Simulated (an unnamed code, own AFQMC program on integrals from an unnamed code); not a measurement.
**C2H6ClOSi2 (doublet): quantum Monte Carlo beside coupled cluster as a fragment species, def2-SVP**

Aim: compute C2H6ClOSi2 (doublet) with auxiliary-field quantum Monte Carlo on the same integrals as coupled cluster, and set the energies side by side.


Plan: PBE (unrestricted); CCSD(T) on UHF; r2SCAN (unrestricted); PBE0 (unrestricted); B3LYP (unrestricted); CCSD(T) on UHF; MP2 on UHF; wB97M-V (unrestricted); PBE (unrestricted); B2PLYP (unrestricted); r2SCAN (unrestricted); PBE0 (unrestricted); B3LYP (unrestricted); wB97M-V (unrestricted); B2PLYP (unrestricted); Phaseless AFQMC, CISD trial on UHF.

16 further runs of the same task are left out: 1 that didn't finish, 15 set aside as unsound or not needed.

**1. The system**

The geometry is a PBE0/def2-SVP stationary point (not a proven minimum).

12 atoms, charge 0, spin multiplicity 2.

Atoms are counted from 1 here; the program's logs count them from 0.

Bond lengths: C1–C2 1.340 Å, C1–H7 1.096 Å, C1–H8 1.095 Å, C2–Si3 1.856 Å, C2–H9 1.097 Å, Si3–Cl4 2.086 Å, Si3–O5 1.654 Å, O5–Si6 1.669 Å, Si6–H10 1.491 Å, Si6–H11 1.489 Å, Si6–H12 1.493 Å. Angles: C2–C1–H7 121.8°, C2–C1–H8 121.4°, H7–C1–H8 116.7°, C1–C2–Si3 122.2°, C1–C2–H9 119.8°, Si3–C2–H9 117.9°, C2–Si3–Cl4 109.9°, C2–Si3–O5 108.5°, Cl4–Si3–O5 109.6°, Si3–O5–Si6 144.3°, O5–Si6–H10 110.1°, O5–Si6–H11 107.5°, O5–Si6–H12 110.3°, H10–Si6–H11 109.8°, H10–Si6–H12 109.5°, H11–Si6–H12 109.7°.

As a file:

| atom | x (Å) | y (Å) | z (Å) |
| --- | --- | --- | --- |
| C1 | -1.6564 | 1.7626 | -0.3074 |
| C2 | -1.3970 | 0.9660 | 0.7381 |
| Si3 | -0.0776 | -0.3381 | 0.6862 |
| Cl4 | 1.0814 | -0.2472 | 2.4182 |
| O5 | 0.8789 | -0.0659 | -0.6349 |
| Si6 | 2.3789 | -0.3596 | -1.3055 |
| H7 | -2.4634 | 2.5035 | -0.2831 |
| H8 | -1.0637 | 1.7100 | -1.2269 |
| H9 | -2.0143 | 1.0354 | 1.6424 |
| H10 | 3.4078 | 0.5035 | -0.6580 |
| H11 | 2.2913 | -0.0364 | -2.7566 |
| H12 | 2.7505 | -1.7948 | -1.1322 |

**2. PBE (unrestricted)**

in.yaml reads:

```yaml
crystal:
  periodic: [false, false, false]
  atoms:
    - {symbol: C, position_ang: [-1.656438, 1.762641, -0.307435]}
    - {symbol: C, position_ang: [-1.396993, 0.966036, 0.738127]}
    - {symbol: Si, position_ang: [-0.077580, -0.338077, 0.686152]}
    - {symbol: Cl, position_ang: [1.081405, -0.247236, 2.418223]}
    - {symbol: O, position_ang: [0.878907, -0.065873, -0.634941]}
    - {symbol: Si, position_ang: [2.378898, -0.359587, -1.305511]}
    - {symbol: H, position_ang: [-2.463388, 2.503516, -0.283136]}
    - {symbol: H, position_ang: [-1.063688, 1.709995, -1.226862]}
    - {symbol: H, position_ang: [-2.014301, 1.035398, 1.642396]}
    - {symbol: H, position_ang: [3.407791, 0.503524, -0.657966]}
    - {symbol: H, position_ang: [2.291309, -0.036354, -2.756609]}
    - {symbol: H, position_ang: [2.750479, -1.794783, -1.132238]}
basis:
  gaussian: {orbitals: def2-SVP}
magnetization: {spin_polarized: true, initial_magnetization: 1}
hamiltonian: {xc: {name: PBE}}
output: {orbitals: {seedname: orbitals}}
```

Launch:

```
$ dft run in.yaml --threads 1 --pin off --events-out ev --progress --plain --max-ram 8192MiB --backend cpu
```

The log of the run:

```text
Functional definition: PBE
  name "PBE"
  cite "Perdew, Burke & Ernzerhof, Phys. Rev. Lett. 77, 3865 (1996) doi:10.1103/PhysRevLett.77.3865"
  parent pbe
  parameter kappa = 0.804
  parameter beta = 0.06672455060314922
  exchange = pbe_x(kappa = kappa, mu = beta*pi^2/3)
  correlation = pbe_c(beta = beta)
1394 factors; their error is unknown
mean field evaluation 1: about -32447.9528 eV, gradient 6.0e1 eV
mean field evaluation 2: about -32306.7186 eV, gradient 1.5e2 eV
mean field evaluation 4: about -32465.8817 eV, gradient 1.8e1 eV
mean field evaluation 8: about -32467.7664 eV, gradient 2.8e-1 eV
mean field evaluation 16: about -32467.6655 eV, gradient 2.4e-3 eV
mean field -32467.66549014 eV, -1193.1646993884 hartree, gradient 1.6e-5 eV, S^2 0.752041; 0 other end points of the search recorded, 0 dependent functions left out
reference -32467.66553253 eV, -1193.1647009464 hartree; 36, 35 occupied and 90, 91 virtual orbitals, 1394 factors
Total energy: -32467.66553253 eV, -1193.1647009464 hartree
```

Wall time 6 s (1 thread of AMD EPYC 7R13 (Zen 3), shared host); peak memory 5.5 GiB.

From the report: ⟨S²⟩ of the determinant 0.752 (pure doublet: 0.75).

**3. CCSD(T) on UHF**

Edit in.yaml of step 2 so:

```diff
@@ -18,3 +18,2 @@
 magnetization: {spin_polarized: true, initial_magnetization: 1}
-hamiltonian: {xc: {name: PBE}}
-output: {orbitals: {seedname: orbitals}}
+correlation: {method: ccsd_t, electrons: outside_noble_gas, hamiltonian_folder: ham}
```

Launch:

```
$ dft run in.yaml --threads 1 --pin off --events-out ev --progress --plain --max-ram 24576MiB --backend cuda --devices 0, --max-vram 18GiB
```

The log of the run, shortened:

```text
Functional definition: HF
  name "HF"
  cite "Fock, Z. Phys. 61, 126 (1930) doi:10.1007/BF01340294"
  parent pbe
[...]
1217 factors; integrals over basis functions are off by at most 1.3e-3 eV
[...]
mean field -32411.45608656 eV, -1191.0990419070 hartree, gradient 6.1e-6 eV, S^2 0.848667; 3 other end points of the search recorded, 0 dependent functions left out
18 core orbitals not correlated: weight in the atoms' cores, before any rotation towards them, 1.000 or more for the frozen orbitals, at most 0.000 for the correlated occupied ones
reference -32411.45608656 eV, -1191.0990419070 hartree; 18, 17 occupied and 90, 91 virtual orbitals, 1217 factors
second order -20.19137085 eV of doubles, -0.00000000 eV of singles
cycle   1  -21.22877975 eV  change    -1.0e0 eV  update   1.2e-1
[...]
cycle  12  -22.07958284 eV  change   -2.2e-5 eV  update   2.4e-5
perturbative correction -0.64171587 eV, -0.0235826232 hartree
Total energy: -32434.17738526 eV, -1191.9340342334 hartree
```

Wall time 9.5 s (1 × NVIDIA H100 80GB HBM3 with 1 thread of AMD EPYC 7R13 (Zen 3), shared host); peak host memory 5.5 GiB.

From the report: ⟨S²⟩ of the determinant 0.849 (pure doublet: 0.75); correlation -22.7213 eV; T1 0.023; largest double amplitude 0.07.

This run also writes the integrals to the folder ham.

**4. r2SCAN (unrestricted)**

Edit in.yaml of step 3 so:

```diff
@@ -18,2 +18,2 @@
 magnetization: {spin_polarized: true, initial_magnetization: 1}
-correlation: {method: ccsd_t, electrons: outside_noble_gas, hamiltonian_folder: ham}
+hamiltonian: {xc: {name: r2SCAN}}
```

Launch:

```
$ dft run in.yaml --threads 1 --pin off --events-out ev --progress --plain --max-ram 8192MiB --backend cpu
```

The log of the run:

```text
Functional definition: r2SCAN
  name "r2SCAN"
  cite "Furness, Kaplan, Ning, Perdew & Sun, J. Phys. Chem. Lett. 11, 8208 (2020) doi:10.1021/acs.jpclett.0c02405"
  cite "Furness, Kaplan, Ning, Perdew & Sun, J. Phys. Chem. Lett. 11, 9248 (2020) doi:10.1021/acs.jpclett.0c03077"
  parent r2scan
  parameter k0 = 0.174
  parameter k1 = 0.065
  parameter a1 = 4.9479
  exchange = r2scan_x(k0 = k0, k1 = k1, a1 = a1)
  correlation = r2scan_c
1394 factors; their error is unknown
mean field evaluation 1: about -32465.9833 eV, gradient 5.4e1 eV
mean field evaluation 2: about -32394.2819 eV, gradient 1.2e2 eV
mean field evaluation 4: about -32481.3848 eV, gradient 9.5e0 eV
mean field evaluation 8: about -32481.9064 eV, gradient 1.8e-1 eV
mean field evaluation 16: about -32481.8044 eV, gradient 2.8e-3 eV
mean field -32481.80443099 eV, -1193.6842958811 hartree, gradient 2.3e-5 eV, S^2 0.755608; 0 other end points of the search recorded, 0 dependent functions left out
reference -32481.80444424 eV, -1193.6842963679 hartree; 36, 35 occupied and 90, 91 virtual orbitals, 1394 factors
Total energy: -32481.80444424 eV, -1193.6842963679 hartree
```

Run time: 13 s. Hardware: 1 thread of AMD EPYC 7R13 (Zen 3), shared host; peak memory 5.5 GiB.

From the report: ⟨S²⟩ of the determinant 0.756 (pure doublet: 0.75).

**5. PBE0 (unrestricted)**

Edit in.yaml of step 4 so:

```diff
@@ -18,2 +18,3 @@
 magnetization: {spin_polarized: true, initial_magnetization: 1}
-hamiltonian: {xc: {name: r2SCAN}}
+hamiltonian: {xc: {name: PBE0}}
+output: {orbitals: {seedname: orbitals}}
```

Launched as before.

The log of the run:

```text
Functional definition: PBE0
  name "PBE0"
  cite "Adamo & Barone, J. Chem. Phys. 110, 6158 (1999) doi:10.1063/1.478522"
  cite "Perdew, Burke & Ernzerhof, Phys. Rev. Lett. 77, 3865 (1996) doi:10.1103/PhysRevLett.77.3865"
  parent pbe
  parameter a = 0.25
  parameter kappa = 0.804
  parameter beta = 0.06672455060314922
  exchange = (1 - a)*pbe_x(kappa = kappa, mu = beta*pi^2/3) + a*exact_x
  correlation = pbe_c(beta = beta)
1217 factors; integrals over basis functions are off by at most 1.3e-3 eV
mean field evaluation 1: about -32459.7711 eV, gradient 4.6e1 eV
mean field evaluation 2: about -32433.7567 eV, gradient 8.0e1 eV
mean field evaluation 4: about -32470.3314 eV, gradient 5.9e0 eV
mean field evaluation 8: about -32470.6426 eV, gradient 7.4e-1 eV
mean field evaluation 16: about -32470.6476 eV, gradient 2.7e-3 eV
mean field -32470.64757454 eV, -1193.2742889690 hartree, gradient 5.3e-5 eV, S^2 0.753492; 0 other end points of the search recorded, 0 dependent functions left out
reference -32470.64760727 eV, -1193.2742901718 hartree; 36, 35 occupied and 90, 91 virtual orbitals, 1217 factors
Total energy: -32470.64760727 eV, -1193.2742901718 hartree
```

Run time: 9 s. Hardware: 1 thread of AMD EPYC 7R13 (Zen 3), shared host; peak memory 5.5 GiB.

From the report: ⟨S²⟩ of the determinant 0.753 (pure doublet: 0.75).

**6. B3LYP (unrestricted)**

Edit in.yaml of step 5 so:

```diff
@@ -18,3 +18,2 @@
 magnetization: {spin_polarized: true, initial_magnetization: 1}
-hamiltonian: {xc: {name: PBE0}}
-output: {orbitals: {seedname: orbitals}}
+hamiltonian: {xc: {name: B3LYP}}
```

Same command.

The log of the run, shortened:

```text
Functional definition: B3LYP
  name "B3LYP"
  cite "Stephens, Devlin, Chabalowski & Frisch, J. Phys. Chem. 98, 11623 (1994) doi:10.1021/j100096a001"
  cite "Becke, Phys. Rev. A 38, 3098 (1988) doi:10.1103/PhysRevA.38.3098"
  cite "Lee, Yang & Parr, Phys. Rev. B 37, 785 (1988) doi:10.1103/PhysRevB.37.785"
  cite "Vosko, Wilk & Nusair, Can. J. Phys. 58, 1200 (1980) doi:10.1139/p80-159"
[...]
1217 factors; integrals over basis functions are off by at most 1.3e-3 eV
[...]
mean field -32487.74992507 eV, -1193.9027887586 hartree, gradient 4.4e-5 eV, S^2 0.752651; 0 other end points of the search recorded, 0 dependent functions left out
reference -32487.75023001 eV, -1193.9027999650 hartree; 36, 35 occupied and 90, 91 virtual orbitals, 1217 factors
Total energy: -32487.75023001 eV, -1193.9027999650 hartree
```

It took 8 s on 1 thread of AMD EPYC 7R13 (Zen 3), shared host; peak memory 5.5 GiB.

From the report: ⟨S²⟩ of the determinant 0.753 (pure doublet: 0.75).

**7. CCSD(T) on UHF**

Edit in.yaml of step 6 so:

```diff
@@ -16,4 +16,4 @@
 basis:
-  gaussian: {orbitals: def2-SVP}
+  gaussian: {orbitals: def2-TZVPP}
 magnetization: {spin_polarized: true, initial_magnetization: 1}
-hamiltonian: {xc: {name: B3LYP}}
+correlation: {method: ccsd_t, electrons: outside_noble_gas}
```

Launch:

```
$ dft run in.yaml --threads 1 --pin off --events-out ev --progress --plain --max-ram 24576MiB --backend cuda --devices 0, --max-vram 18GiB
```

The log of the run, shortened:

```text
Functional definition: HF
  name "HF"
  cite "Fock, Z. Phys. 61, 126 (1930) doi:10.1007/BF01340294"
  parent pbe
[...]
1779 factors; integrals over basis functions are off by at most 1.2e-3 eV
[...]
mean field -32426.58722192 eV, -1191.6551008752 hartree, gradient 5.1e-6 eV, S^2 0.837437; 5 other end points of the search recorded, 0 dependent functions left out
determinant -32426.58722192 eV, -1191.6551008752 hartree, with singles and doubles -32454.57133812 eV, -1192.6834981774 hartree
determinant -32423.65111773 eV, -1191.5472010364 hartree, with singles and doubles -32450.67958023 eV, -1192.5404787128 hartree
determinant -32423.56692217 eV, -1191.5441069068 hartree, with singles and doubles -32451.26095759 eV, -1192.5618439366 hartree
18 core orbitals not correlated: weight in the atoms' cores, before any rotation towards them, 1.000 or more for the frozen orbitals, at most 0.000 for the correlated occupied ones
reference -32426.58722192 eV, -1191.6551008752 hartree; 18, 17 occupied and 267, 268 virtual orbitals, 1779 factors
second order -25.96735333 eV of doubles, -0.00000000 eV of singles
cycle   1  -27.66171393 eV  change    -1.9e0 eV  update   3.2e-2
[...]
cycle  10  -27.72513875 eV  change    2.0e-5 eV  update   1.8e-5
perturbative correction -1.17506033 eV, -0.0431826706 hartree
Total energy: -32455.48742099 eV, -1192.7171636020 hartree
```

Wall time 29 s (1 × NVIDIA H100 80GB HBM3 with 1 thread of AMD EPYC 7R13 (Zen 3), shared host); peak host memory 5.5 GiB.

From the report: ⟨S²⟩ of the determinant 0.837 (pure doublet: 0.75); correlation -28.9002 eV; T1 0.022; largest double amplitude 0.05.

**8. MP2 on UHF**

Edit in.yaml of step 7 so:

```diff
@@ -16,4 +16,4 @@
 basis:
-  gaussian: {orbitals: def2-TZVPP}
+  gaussian: {orbitals: "def2-QZVPP.json"}
 magnetization: {spin_polarized: true, initial_magnetization: 1}
-correlation: {method: ccsd_t, electrons: outside_noble_gas}
+correlation: {method: mp2, electrons: outside_noble_gas}
```

The command is unchanged.

The log of the run, shortened:

```text
Functional definition: HF
  name "HF"
  cite "Fock, Z. Phys. 61, 126 (1930) doi:10.1007/BF01340294"
  parent pbe
[...]
3330 factors; integrals over basis functions are off by at most 9.5e-4 eV
[...]
mean field -32427.63752455 eV, -1191.6936987849 hartree, gradient 4.0e-6 eV, S^2 0.836801; 4 other end points of the search recorded, 0 dependent functions left out
18 core orbitals not correlated: weight in the atoms' cores, before any rotation towards them, 1.000 or more for the frozen orbitals, at most 0.000 for the correlated occupied ones
reference -32427.63752455 eV, -1191.6936987849 hartree; 18, 17 occupied and 525, 526 virtual orbitals, 3330 factors
second order -28.05602538 eV of doubles, -0.00000000 eV of singles
Total energy: -32455.69354993 eV, -1192.7247387006 hartree
```

Wall time 18 s (1 × NVIDIA H100 80GB HBM3 with 1 thread of AMD EPYC 7R13 (Zen 3), shared host); peak host memory 5.5 GiB.

From the report: ⟨S²⟩ of the determinant 0.837 (pure doublet: 0.75).

**9. wB97M-V (unrestricted)**

Edit in.yaml of step 8 so:

```diff
@@ -16,4 +16,5 @@
 basis:
-  gaussian: {orbitals: "def2-QZVPP.json"}
+  gaussian: {orbitals: def2-SVP}
 magnetization: {spin_polarized: true, initial_magnetization: 1}
-correlation: {method: mp2, electrons: outside_noble_gas}
+hamiltonian: {xc: {name: wB97M-V}}
+output: {orbitals: {seedname: orbitals}}
```

Launch:

```
$ dft run in.yaml --threads 1 --pin off --events-out ev --progress --plain --max-ram 8192MiB --backend cpu
```

The log of the run, shortened:

```text
Functional definition: wB97M-V
  name "wB97M-V"
  cite "Mardirossian & Head-Gordon, J. Chem. Phys. 144, 214110 (2016) doi:10.1063/1.4952647"
  cite "Becke, J. Chem. Phys. 107, 8554 (1997) doi:10.1063/1.475007"
  cite "Vydrov & Van Voorhis, J. Chem. Phys. 133, 244103 (2010) doi:10.1063/1.3521275"
  # Of w^i u^j: cxij and so on, Table III.
[...]
  gx(w, u) = 1 - cx + cx01*u + cx10*w
  gss(w, u) = css00 + css04*u^4 + css10*w + css20*w^2 + css43*w^4*u^3
  gos(w, u) = cos00 + cos10*w + (cos20 + cos21*u)*w^2 + (cos60 + cos61*u)*w^6
[...]
      + integral(e_c_pw_mod_opposite_spin*gos(b97_w_opposite, b97_u_opposite)) + vv10(b, c)
1217 factors; integrals over basis functions are off by at most 1.3e-3 eV
376 factors; integrals over basis functions are off by at most 8.4e-6 eV
[...]
mean field -32482.73682356 eV, -1193.7185606759 hartree, gradient 5.9e-5 eV, S^2 0.752361; 0 other end points of the search recorded, 0 dependent functions left out
reference -32482.73687196 eV, -1193.7185624546 hartree; 36, 35 occupied and 90, 91 virtual orbitals, 1217 factors
Total energy: -32482.73687196 eV, -1193.7185624546 hartree
```

Wall time 34 s (1 thread of AMD EPYC 7R13 (Zen 3), shared host); peak memory 5.5 GiB.

From the report: ⟨S²⟩ of the determinant 0.752 (pure doublet: 0.75).

**10. PBE (unrestricted)**

Edit in.yaml of step 9 so:

```diff
@@ -16,5 +16,5 @@
 basis:
-  gaussian: {orbitals: def2-SVP}
+  gaussian: {orbitals: def2-TZVP}
 magnetization: {spin_polarized: true, initial_magnetization: 1}
-hamiltonian: {xc: {name: wB97M-V}}
+hamiltonian: {xc: {name: PBE}}
 output: {orbitals: {seedname: orbitals}}
```

Launch:

```
$ dft run in.yaml --threads 1 --pin off --events-out ev --progress --plain --max-ram 24576MiB --backend cuda --devices 0, --max-vram 18GiB
```

The log of the run:

```text
Functional definition: PBE
  name "PBE"
  cite "Perdew, Burke & Ernzerhof, Phys. Rev. Lett. 77, 3865 (1996) doi:10.1103/PhysRevLett.77.3865"
  parent pbe
  parameter kappa = 0.804
  parameter beta = 0.06672455060314922
  exchange = pbe_x(kappa = kappa, mu = beta*pi^2/3)
  correlation = pbe_c(beta = beta)
1535 factors; their error is unknown
mean field evaluation 1: about -32457.4424 eV, gradient 7.1e1 eV
mean field evaluation 2: about -32249.4179 eV, gradient 1.8e2 eV
mean field evaluation 4: about -32477.9570 eV, gradient 2.8e1 eV
mean field evaluation 8: about -32482.7615 eV, gradient 7.2e-1 eV
mean field evaluation 16: about -32482.7319 eV, gradient 1.5e-3 eV
mean field -32482.73189402 eV, -1193.7183795189 hartree, gradient 7.6e-5 eV, S^2 0.752354; 0 other end points of the search recorded, 0 dependent functions left out
reference -32482.73194589 eV, -1193.7183814248 hartree; 36, 35 occupied and 204, 205 virtual orbitals, 1535 factors
Total energy: -32482.73194589 eV, -1193.7183814248 hartree
```

It took 15 s on 1 × NVIDIA H100 80GB HBM3 with 1 thread of AMD EPYC 7R13 (Zen 3), shared host; peak host memory 5.5 GiB.

From the report: ⟨S²⟩ of the determinant 0.752 (pure doublet: 0.75).

**11. B2PLYP (unrestricted)**

Edit in.yaml of step 10 so:

```diff
@@ -16,5 +16,5 @@
 basis:
-  gaussian: {orbitals: def2-TZVP}
+  gaussian: {orbitals: def2-SVP}
 magnetization: {spin_polarized: true, initial_magnetization: 1}
-hamiltonian: {xc: {name: PBE}}
-output: {orbitals: {seedname: orbitals}}
+hamiltonian: {xc: {name: B2PLYP}}
+correlation: {electrons: outside_noble_gas}
```

Launch:

```
$ dft run in.yaml --threads 1 --pin off --events-out ev --progress --plain --max-ram 8192MiB --backend cpu
```

The log of the run, shortened:

```text
Functional definition: B2PLYP
  name "B2PLYP"
  cite "Grimme, J. Chem. Phys. 124, 034108 (2006) doi:10.1063/1.2148954"
  cite "Becke, Phys. Rev. A 38, 3098 (1988) doi:10.1103/PhysRevA.38.3098"
  cite "Lee, Yang & Parr, Phys. Rev. B 37, 785 (1988) doi:10.1103/PhysRevB.37.785"
[...]
1217 factors; integrals over basis functions are off by at most 1.3e-3 eV
[...]
mean field -32464.26069652 eV, -1193.0395755309 hartree, gradient 5.8e-6 eV, S^2 0.757591; 0 other end points of the search recorded, 0 dependent functions left out
18 core orbitals not correlated: weight in the atoms' cores, before any rotation towards them, 1.000 or more for the frozen orbitals, at most 0.000 for the correlated occupied ones
reference -32464.26089526 eV, -1193.0395828346 hartree; 18, 17 occupied and 90, 91 virtual orbitals, 1217 factors
second order -25.14698172 eV of doubles, -0.00000000 eV of singles
Total energy: -32471.05058033 eV, -1193.2890991585 hartree
```

Run time: 11 s. Hardware: 1 thread of AMD EPYC 7R13 (Zen 3), shared host; peak memory 5.5 GiB.

From the report: ⟨S²⟩ of the determinant 0.758 (pure doublet: 0.75).

**12. r2SCAN (unrestricted)**

Edit in.yaml of step 11 so:

```diff
@@ -16,5 +16,4 @@
 basis:
-  gaussian: {orbitals: def2-SVP}
+  gaussian: {orbitals: def2-TZVP}
 magnetization: {spin_polarized: true, initial_magnetization: 1}
-hamiltonian: {xc: {name: B2PLYP}}
-correlation: {electrons: outside_noble_gas}
+hamiltonian: {xc: {name: r2SCAN}}
```

Launch:

```
$ dft run in.yaml --threads 1 --pin off --events-out ev --progress --plain --max-ram 24576MiB --backend cuda --devices 0, --max-vram 18GiB
```

The log of the run:

```text
Functional definition: r2SCAN
  name "r2SCAN"
  cite "Furness, Kaplan, Ning, Perdew & Sun, J. Phys. Chem. Lett. 11, 8208 (2020) doi:10.1021/acs.jpclett.0c02405"
  cite "Furness, Kaplan, Ning, Perdew & Sun, J. Phys. Chem. Lett. 11, 9248 (2020) doi:10.1021/acs.jpclett.0c03077"
  parent r2scan
  parameter k0 = 0.174
  parameter k1 = 0.065
  parameter a1 = 4.9479
  exchange = r2scan_x(k0 = k0, k1 = k1, a1 = a1)
  correlation = r2scan_c
1535 factors; their error is unknown
mean field evaluation 1: about -32476.1391 eV, gradient 6.4e1 eV
mean field evaluation 2: about -32354.3974 eV, gradient 1.5e2 eV
mean field evaluation 4: about -32495.1793 eV, gradient 1.7e1 eV
mean field evaluation 8: about -32496.8152 eV, gradient 4.0e-1 eV
mean field evaluation 16: about -32496.7848 eV, gradient 3.8e-3 eV
mean field -32496.78479000 eV, -1194.2348139205 hartree, gradient 4.8e-5 eV, S^2 0.755896; 0 other end points of the search recorded, 0 dependent functions left out
reference -32496.78480776 eV, -1194.2348145735 hartree; 36, 35 occupied and 204, 205 virtual orbitals, 1535 factors
Total energy: -32496.78480776 eV, -1194.2348145735 hartree
```

Run time: 13 s. Hardware: 1 × NVIDIA H100 80GB HBM3 with 1 thread of AMD EPYC 7R13 (Zen 3), shared host; peak host memory 5.5 GiB.

From the report: ⟨S²⟩ of the determinant 0.756 (pure doublet: 0.75).

**13. PBE0 (unrestricted)**

Edit in.yaml of step 12 so:

```diff
@@ -18,2 +18,3 @@
 magnetization: {spin_polarized: true, initial_magnetization: 1}
-hamiltonian: {xc: {name: r2SCAN}}
+hamiltonian: {xc: {name: PBE0}}
+output: {orbitals: {seedname: orbitals}}
```

Same command.

The log of the run:

```text
Functional definition: PBE0
  name "PBE0"
  cite "Adamo & Barone, J. Chem. Phys. 110, 6158 (1999) doi:10.1063/1.478522"
  cite "Perdew, Burke & Ernzerhof, Phys. Rev. Lett. 77, 3865 (1996) doi:10.1103/PhysRevLett.77.3865"
  parent pbe
  parameter a = 0.25
  parameter kappa = 0.804
  parameter beta = 0.06672455060314922
  exchange = (1 - a)*pbe_x(kappa = kappa, mu = beta*pi^2/3) + a*exact_x
  correlation = pbe_c(beta = beta)
1579 factors; their error is unknown
mean field evaluation 1: about -32470.9889 eV, gradient 5.5e1 eV
mean field evaluation 2: about -32430.0810 eV, gradient 1.0e2 eV
mean field evaluation 4: about -32485.0799 eV, gradient 8.4e0 eV
mean field evaluation 8: about -32485.4658 eV, gradient 2.8e-1 eV
mean field evaluation 16: about -32485.5688 eV, gradient 2.1e-3 eV
mean field -32485.56877968 eV, -1193.8226331439 hartree, gradient 2.2e-5 eV, S^2 0.753778; 0 other end points of the search recorded, 0 dependent functions left out
reference -32485.56881843 eV, -1193.8226345678 hartree; 36, 35 occupied and 204, 205 virtual orbitals, 1579 factors
Total energy: -32485.56881843 eV, -1193.8226345678 hartree
```

Wall time 12 s (1 × NVIDIA H100 80GB HBM3 with 1 thread of AMD EPYC 7R13 (Zen 3), shared host); peak host memory 5.5 GiB.

From the report: ⟨S²⟩ of the determinant 0.754 (pure doublet: 0.75).

(Part 1 of 2 ends here.)
